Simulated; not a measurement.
# C₂H₄Br₂: geometry optimisation

Aim: relax C₂H₄Br₂ from a cheap starting geometry.

Computed with an electronic-structure code, Gaussian basis. Level: RKS PBE0-D4/def2-TZVP.

Levels to be run: relaxation at PBE0-D4/def2-TZVP.

1 further run of the same task is left out (set aside as unsound or not needed).

### 1 Where the work starts

SMILES `BrCCBr`, 8 atoms, charge 0, spin multiplicity 1.

Atoms are counted from 1 here; the program's logs count them from 0.

Bond lengths: Br1–C2 1.955 Å, C2–C3 1.510 Å, C2–H5 1.090 Å, C2–H6 1.090 Å, C3–Br4 1.956 Å, C3–H7 1.090 Å, C3–H8 1.091 Å. Angles: Br1–C2–C3 111.6°, Br1–C2–H5 106.5°, Br1–C2–H6 106.6°, C3–C2–H5 110.3°, C3–C2–H6 111.7°, H5–C2–H6 109.8°, C2–C3–Br4 111.4°, C2–C3–H7 111.7°, C2–C3–H8 110.4°, Br4–C3–H7 106.6°, Br4–C3–H8 106.6°, H7–C3–H8 110.0°.

Geometry (Å):

```
Br   -1.74748    1.04598   -0.91263
C    -0.15124    0.73905    0.17283
C     0.46655   -0.60789   -0.11607
Br   -0.69703   -2.06693    0.47000
H     0.54941    1.53752   -0.07346
H    -0.46040    0.82639    1.21407
H     0.63505   -0.75418   -1.18254
H     1.40515   -0.71994    0.42780
```

The start is a GFN2-xTB geometry.

### 2 Relaxation at PBE0-D4/def2-TZVP

Contents of in.yaml:

```yaml
crystal:
  periodic: [false, false, false]
  atoms:
    - {symbol: Br, position_ang: [-1.747480, 1.045980, -0.912630]}
    - {symbol: C, position_ang: [-0.151240, 0.739050, 0.172830]}
    - {symbol: C, position_ang: [0.466550, -0.607890, -0.116070]}
    - {symbol: Br, position_ang: [-0.697030, -2.066930, 0.470000]}
    - {symbol: H, position_ang: [0.549410, 1.537520, -0.073460]}
    - {symbol: H, position_ang: [-0.460400, 0.826390, 1.214070]}
    - {symbol: H, position_ang: [0.635050, -0.754180, -1.182540]}
    - {symbol: H, position_ang: [1.405150, -0.719940, 0.427800]}
basis:
  gaussian: {orbitals: def2-TZVP}
hamiltonian: {xc: pbe0, dispersion: d4}
relax: {f_tol: 0.005, max_steps: 150}
```

Command:

```
dft run in.yaml --threads 2 --pin off --events-out ev --progress --plain --max-ram 32768MiB --backend cuda --devices 0, --max-vram 18GiB
```

Before running them: what should the planned runs give, taken together? Wanted: point group; shift from the start; total energy; dispersion term; dipole moment.

The runs gave:

| quantity | value |
| --- | --- |
| point group | C2 |
| steps | 5 |
| shift from the start (rms) | 0.026 Å |
| total energy | -142214.2325 eV |
| dispersion term | -164 meV |
| dipole moment | 2.63 D |

**Reading.** The atoms moved 0.026 Å (rms) from the start; the bond that changed most is C3–Br4, from 1.956 to 1.938 Å. No vibrations were run, so it is not proven to be a minimum. The largest Mulliken charge, -0.19 e, sits on C3.

**Sources of the measured values.**

From NIST CCCBDB Release 22 (SRD 101), experimental dipoles, for the gas of C2H4Br2: dipole moment 1.04 D.

Timing: of two timed runs behind this (inputs of 8 atoms), the shorter needed 4.6 s of wall time and the longer 8.5 s, on 2 threads of AMD EPYC 7R13, plus one NVIDIA H100 GPU for one of the runs. For example: PBE0-D4/def2-TZVP relaxation, 8.5 s on one NVIDIA H100 GPU, with 2 threads. The hosts and some GPUs were shared, so the times are rough. The program was a development build.
